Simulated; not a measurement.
**C₇H₆O₅SW: a spread of methods and bases**

How do the results and run time of C₇H₆O₅SW respond when the settings are drawn wide?

Computed with an electronic-structure code, Gaussian basis. Level: the settings change from run to run.

### Step 1. The relaxed structure

An earlier PBE0-D4 in a triple-zeta def2 set relaxation fixed the geometry. W takes a core potential in def2 sets; no spin-orbit term is included.

SMILES `C[S+](C)[W-6]([C]#[O+])([C]#[O+])([C]#[O+])([C]#[O+])[C]#[O+]`, 20 atoms, charge 0, spin multiplicity 1.

Atoms are counted from 1 here; the program's logs count them from 0.

Bond lengths: C1–S2 1.798 Å, C1–H15 1.089 Å, C1–H16 1.091 Å, C1–H17 1.090 Å, S2–C3 1.798 Å, S2–W4 2.555 Å, C3–H18 1.089 Å, C3–H19 1.091 Å, C3–H20 1.090 Å, W4–C5 2.048 Å, W4–C7 2.048 Å, W4–C9 2.044 Å, W4–C11 1.995 Å, W4–C13 2.055 Å, C5–O6 1.142 Å, C7–O8 1.142 Å, C9–O10 1.143 Å, C11–O12 1.146 Å and more. Angles: S2–C1–H15 107.3°, S2–C1–H16 109.3°, S2–C1–H17 110.8°, H15–C1–H16 109.3°, H15–C1–H17 109.5°, H16–C1–H17 110.5°, C1–S2–C3 99.1°, C1–S2–W4 108.7°, C3–S2–W4 108.7°, S2–C3–H18 107.3°, S2–C3–H19 109.3°, S2–C3–H20 110.8°, H18–C3–H19 109.3°, H18–C3–H20 109.5°, H19–C3–H20 110.5°, S2–W4–C5 91.1°, S2–W4–C7 91.1°, S2–W4–C9 90.8° and more.

### Step 2. B2GP-PLYP/def2-TZVP

Set apart from the defaults: charge -1, multiplicity 2.

Input file in.yaml:

```yaml
crystal:
  periodic: [false, false, false]
  atoms:
    - {symbol: C, position_ang: [-1.865179, -0.022170, 1.630006]}
    - {symbol: S, position_ang: [-1.319527, -0.678679, 0.047886]}
    - {symbol: C, position_ang: [-0.737204, -2.288953, 0.595383]}
    - {symbol: W, position_ang: [0.684398, 0.686437, -0.757690]}
    - {symbol: C, position_ang: [-0.132639, 2.405017, -0.001042]}
    - {symbol: O, position_ang: [-0.566604, 3.377094, 0.413166]}
    - {symbol: C, position_ang: [1.558349, -0.988420, -1.547997]}
    - {symbol: O, position_ang: [2.067290, -1.907664, -1.996082]}
    - {symbol: C, position_ang: [1.652034, 0.361295, 1.012961]}
    - {symbol: O, position_ang: [2.199392, 0.183413, 2.001048]}
    - {symbol: C, position_ang: [2.234676, 1.757849, -1.413519]}
    - {symbol: O, position_ang: [3.129047, 2.372096, -1.783305]}
    - {symbol: C, position_ang: [-0.284853, 1.015590, -2.539157]}
    - {symbol: O, position_ang: [-0.802338, 1.212230, -3.536041]}
    - {symbol: H, position_ang: [-2.249776, 0.980679, 1.449502]}
    - {symbol: H, position_ang: [-2.664831, -0.649817, 2.025232]}
    - {symbol: H, position_ang: [-1.034743, 0.028040, 2.334523]}
    - {symbol: H, position_ang: [-0.361620, -2.813310, -0.282217]}
    - {symbol: H, position_ang: [-1.570647, -2.848900, 1.021317]}
    - {symbol: H, position_ang: [0.064748, -2.181837, 1.326034]}
basis:
  gaussian: {orbitals: def2-TZVP}
total_charge: -1
magnetization: {spin_polarized: true, initial_magnetization: 1}
hamiltonian: {xc: {name: B2GP-PLYP}}
```

Started as:

```sh
$ dft run in.yaml --threads 10 --pin off --events-out ev --progress --plain --max-ram 110592MiB --backend cuda --devices 0, --max-vram 75GiB
```

The log of the run:

```text
Functional definition: B2GP-PLYP
  name "B2GP-PLYP"
  cite "Karton, Tarnopolsky, Lamère, Schatz & Martin, J. Phys. Chem. A 112, 12868 (2008) doi:10.1021/jp801805p"
  cite "Becke, Phys. Rev. A 38, 3098 (1988) doi:10.1103/PhysRevA.38.3098"
  cite "Lee, Yang & Parr, Phys. Rev. B 37, 785 (1988) doi:10.1103/PhysRevB.37.785"
  parameter a = 0.65
  parameter c = 0.36
  exchange = (1 - a)*b88_x + a*exact_x
  correlation = (1 - c)*lyp_c + c*(mp2_os + mp2_ss)
3312 factors; integrals over basis functions are off by at most 1.3e-3 eV
mean field evaluation 1: about -30196.9572 eV, gradient 4.8e1 eV
mean field evaluation 2: about -30197.7095 eV, gradient 4.8e1 eV
mean field evaluation 4: about -30205.1010 eV, gradient 1.6e1 eV
mean field evaluation 8: about -30206.2266 eV, gradient 1.5e0 eV
mean field evaluation 16: about -30206.2445 eV, gradient 3.8e-2 eV
mean field evaluation 32: about -30206.2449 eV, gradient 1.5e-3 eV
mean field evaluation 64: about -30205.8048 eV, gradient 3.8e0 eV
mean field evaluation 96: about -30206.0886 eV, gradient 9.2e-1 eV
mean field -30206.24493025 eV, -1110.0590266587 hartree, gradient 9.0e-6 eV, S^2 0.795578; 6 other end points of the search recorded, 0 dependent functions left out
17 core orbitals not correlated: weight in the atoms' cores, before any rotation towards them, 1.000 or more for the frozen orbitals, at most 0.000 for the correlated occupied ones
reference -30206.24511947 eV, -1110.0590336124 hartree; 43, 42 occupied and 425, 426 virtual orbitals, 3312 factors
second order -92.53636490 eV of doubles, -0.00000000 eV of singles
Total energy: -30239.55821084 eV, -1111.2832671395 hartree
```

Wall time 10 s (1 × H100 with 10 threads of AMD EPYC 7R13, shared host); peak host memory 2.8 GiB.

⟨S²⟩ 0.796.

### Step 3. BHLYP/def2-SVPD

in.yaml, as its differences from that of step 2:

```diff
@@ -24,5 +24,4 @@
 basis:
-  gaussian: {orbitals: def2-TZVP}
-total_charge: -1
-magnetization: {spin_polarized: true, initial_magnetization: 1}
-hamiltonian: {xc: {name: B2GP-PLYP}}
+  gaussian: {orbitals: def2-SVPD}
+hamiltonian: {xc: {name: BHLYP}}
+output: {forces: true}
```

Same command.

The log of the run (excerpt; [...] marks lines left out):

```text
Functional definition: BHLYP
  name "BHLYP"
  cite "Becke, J. Chem. Phys. 98, 1372 (1993) doi:10.1063/1.464304"
  cite "Becke, Phys. Rev. A 38, 3098 (1988) doi:10.1103/PhysRevA.38.3098"
  cite "Lee, Yang & Parr, Phys. Rev. B 37, 785 (1988) doi:10.1103/PhysRevB.37.785"
[...]
3568 factors; integrals over basis functions are off by at most 1.2e-3 eV
[...]
mean field -30226.15872535 eV, -1110.7908451303 hartree, gradient 4.4e-5 eV, S^2 0.000000; 0 other end points of the search recorded, 0 dependent functions left out
[...]
reference -30226.15902355 eV, -1110.7908560890 hartree; 59, 59 occupied and 306, 306 virtual orbitals, 3568 factors
Total energy: -30226.15902355 eV, -1110.7908560890 hartree
Atom 0 at    -1.865179    -0.022170     1.630006 Å, force    -0.119235     0.100033     0.128222 eV/Å
[...]
Atom 10 at     2.234676     1.757849    -1.413519 Å, force     0.954374     0.652808    -0.389059 eV/Å
Atom 11 at     3.129047     2.372096    -1.783305 Å, force    -0.613594    -0.419393     0.249273 eV/Å
Atom 12 at    -0.284853     1.015590    -2.539157 Å, force    -0.714970     0.242291    -1.312657 eV/Å
Atom 13 at    -0.802338     1.212230    -3.536041 Å, force     0.424474    -0.160437     0.815584 eV/Å
Atom 14 at    -2.249776     0.980679     1.449502 Å, force    -0.004259    -0.032458     0.045526 eV/Å
Atom 15 at    -2.664831    -0.649817     2.025232 Å, force     0.033487     0.042143     0.010226 eV/Å
Atom 16 at    -1.034743     0.028040     2.334523 Å, force    -0.035973    -0.007274     0.008481 eV/Å
Atom 17 at    -0.361620    -2.813310    -0.282217 Å, force    -0.010700    -0.019438     0.051389 eV/Å
Atom 18 at    -1.570647    -2.848900     1.021317 Å, force     0.054188     0.000699    -0.008506 eV/Å
Atom 19 at     0.064748    -2.181837     1.326034 Å, force    -0.025612    -0.026945    -0.000201 eV/Å
Dipole moment:    -0.792065    -0.696060     0.661074 e Å
```

Wall time 3.1 s (1 × H100 with 10 threads of AMD EPYC 7R13, shared host).

Largest force 1.514 eV/Å, dipole 5.98 D.

### Step 4. BHLYP/x2c-TZVPPall

Options: a grid of angular degree 11, D4 dispersion.

in.yaml, as its differences from that of step 3:

```diff
@@ -24,4 +24,4 @@
 basis:
-  gaussian: {orbitals: def2-SVPD}
-hamiltonian: {xc: {name: BHLYP}}
+  gaussian: {orbitals: x2c-TZVPPall, final_grid: {core_spheres: 5, valence_spheres: 4, degree: 11}}
+hamiltonian: {xc: {name: BHLYP}, dispersion: d4}
 output: {forces: true}
```

Launched as before.

The log of the run (excerpt; [...] marks lines left out):

```text
Functional definition: BHLYP
  name "BHLYP"
  cite "Becke, J. Chem. Phys. 98, 1372 (1993) doi:10.1063/1.464304"
  cite "Becke, Phys. Rev. A 38, 3098 (1988) doi:10.1103/PhysRevA.38.3098"
  cite "Lee, Yang & Parr, Phys. Rev. B 37, 785 (1988) doi:10.1103/PhysRevB.37.785"
[...]
4160 factors; their error is unknown
[...]
mean field -467807.02160629 eV, -17191.5909530430 hartree, gradient 2.9e-5 eV, S^2 0.000000; 0 other end points of the search recorded, 0 dependent functions left out
[...]
reference -467807.02184444 eV, -17191.5909617948 hartree; 89, 89 occupied and 506, 506 virtual orbitals, 4160 factors
Total energy: -467808.13666490 eV, -17191.6319306911 hartree
Relativity: scalar
Atom 0 at    -1.865179    -0.022170     1.630006 Å, force    -0.134958     0.102541     0.103532 eV/Å
Atom 1 at    -1.319527    -0.678679     0.047886 Å, force    -0.067952    -0.097713     0.141133 eV/Å
[...]
Atom 10 at     2.234676     1.757849    -1.413519 Å, force     1.103520     0.732677    -0.401692 eV/Å
Atom 11 at     3.129047     2.372096    -1.783305 Å, force    -1.152431    -0.774680     0.439972 eV/Å
Atom 12 at    -0.284853     1.015590    -2.539157 Å, force    -0.741108     0.284682    -1.434311 eV/Å
Atom 13 at    -0.802338     1.212230    -3.536041 Å, force     0.711649    -0.289381     1.412306 eV/Å
Atom 14 at    -2.249776     0.980679     1.449502 Å, force     0.110930    -0.313461     0.095259 eV/Å
Atom 15 at    -2.664831    -0.649817     2.025232 Å, force     0.251365     0.195855    -0.084852 eV/Å
Atom 16 at    -1.034743     0.028040     2.334523 Å, force    -0.220468     0.013581    -0.199969 eV/Å
Atom 17 at    -0.361620    -2.813310    -0.282217 Å, force    -0.111224     0.133489     0.299165 eV/Å
Atom 18 at    -1.570647    -2.848900     1.021317 Å, force     0.273361     0.151804    -0.104666 eV/Å
Atom 19 at     0.064748    -2.181837     1.326034 Å, force    -0.198247    -0.030057    -0.219494 eV/Å
Dipole moment:    -0.788987    -0.688996     0.648918 e Å
```

Run time: 4.5 s. Hardware: 1 × H100 with 10 threads of AMD EPYC 7R13, shared host; peak host memory 1.9 GiB.

Largest force 1.639 eV/Å, dipole 5.92 D.

### Step 5. B3LYP/x2c-TZVPPall

Options: atoms shaken by 0.03 Å, D4 dispersion.

Input file in.yaml:

```yaml
crystal:
  periodic: [false, false, false]
  atoms:
    - {symbol: C, position_ang: [-1.882975, 0.001250, 1.642989]}
    - {symbol: S, position_ang: [-1.326339, -0.697843, 0.010700]}
    - {symbol: C, position_ang: [-0.782036, -2.252456, 0.576845]}
    - {symbol: W, position_ang: [0.643544, 0.700064, -0.806472]}
    - {symbol: C, position_ang: [-0.101070, 2.396892, -0.009204]}
    - {symbol: O, position_ang: [-0.561475, 3.352732, 0.420797]}
    - {symbol: C, position_ang: [1.544448, -0.966136, -1.580947]}
    - {symbol: O, position_ang: [2.083801, -1.919502, -2.017375]}
    - {symbol: C, position_ang: [1.676234, 0.365955, 0.992445]}
    - {symbol: O, position_ang: [2.189034, 0.194471, 1.987816]}
    - {symbol: C, position_ang: [2.214865, 1.742240, -1.410435]}
    - {symbol: O, position_ang: [3.154902, 2.389180, -1.787476]}
    - {symbol: C, position_ang: [-0.246075, 1.005044, -2.598583]}
    - {symbol: O, position_ang: [-0.822374, 1.187184, -3.550295]}
    - {symbol: H, position_ang: [-2.223755, 0.951220, 1.455797]}
    - {symbol: H, position_ang: [-2.618778, -0.664743, 2.033463]}
    - {symbol: H, position_ang: [-1.035399, -0.026165, 2.332393]}
    - {symbol: H, position_ang: [-0.358406, -2.776182, -0.275747]}
    - {symbol: H, position_ang: [-1.569460, -2.863918, 1.020262]}
    - {symbol: H, position_ang: [0.069268, -2.207440, 1.352631]}
basis:
  gaussian: {orbitals: x2c-TZVPPall}
hamiltonian: {xc: {name: B3LYP}, dispersion: d4}
output: {forces: true}
```

The command is unchanged.

The log of the run (excerpt; [...] marks lines left out):

```text
Functional definition: B3LYP
  name "B3LYP"
  cite "Stephens, Devlin, Chabalowski & Frisch, J. Phys. Chem. 98, 11623 (1994) doi:10.1021/j100096a001"
  cite "Becke, Phys. Rev. A 38, 3098 (1988) doi:10.1103/PhysRevA.38.3098"
  cite "Lee, Yang & Parr, Phys. Rev. B 37, 785 (1988) doi:10.1103/PhysRevB.37.785"
  cite "Vosko, Wilk & Nusair, Can. J. Phys. 58, 1200 (1980) doi:10.1139/p80-159"
[...]
3622 factors; their error is unknown
[...]
mean field -467831.52287754 eV, -17192.4913581542 hartree, gradient 1.5e-5 eV, S^2 0.000000; 0 other end points of the search recorded, 0 dependent functions left out
[...]
reference -467831.52328811 eV, -17192.4913732422 hartree; 89, 89 occupied and 506, 506 virtual orbitals, 3622 factors
Total energy: -467832.83254965 eV, -17192.5394877163 hartree
Relativity: scalar
[...]
Atom 10 at     2.214865     1.742240    -1.410435 Å, force     3.391983     2.667707    -1.684736 eV/Å
Atom 11 at     3.154902     2.389180    -1.787476 Å, force    -3.456767    -2.500252     1.497384 eV/Å
Atom 12 at    -0.246075     1.005044    -2.598583 Å, force    -0.002746    -0.115427     1.644992 eV/Å
Atom 13 at    -0.822374     1.187184    -3.550295 Å, force    -0.661194     0.284013    -1.824079 eV/Å
Atom 14 at    -2.223755     0.951220     1.455797 Å, force    -0.851842     2.130871    -0.217868 eV/Å
Atom 15 at    -2.618778    -0.664743     2.033463 Å, force    -0.799673    -0.236067     0.153578 eV/Å
Atom 16 at    -1.035399    -0.026165     2.332393 Å, force    -0.039468     0.307037    -0.186015 eV/Å
Atom 17 at    -0.358406    -2.776182    -0.275747 Å, force    -0.108614    -0.116426    -0.084100 eV/Å
Atom 18 at    -1.569460    -2.863918     1.020262 Å, force    -0.166499     0.197288    -0.193686 eV/Å
Atom 19 at     0.069268    -2.207440     1.352631 Å, force    -1.221498     0.217906    -1.081107 eV/Å
Dipole moment:    -0.801896    -0.712114     0.752880 e Å
```

Run time: 4.7 s. Hardware: 1 × H100 with 10 threads of AMD EPYC 7R13, shared host; peak host memory 1.8 GiB.

Largest force 4.633 eV/Å, dipole 6.29 D.

(Part 1 of 2 ends here.)
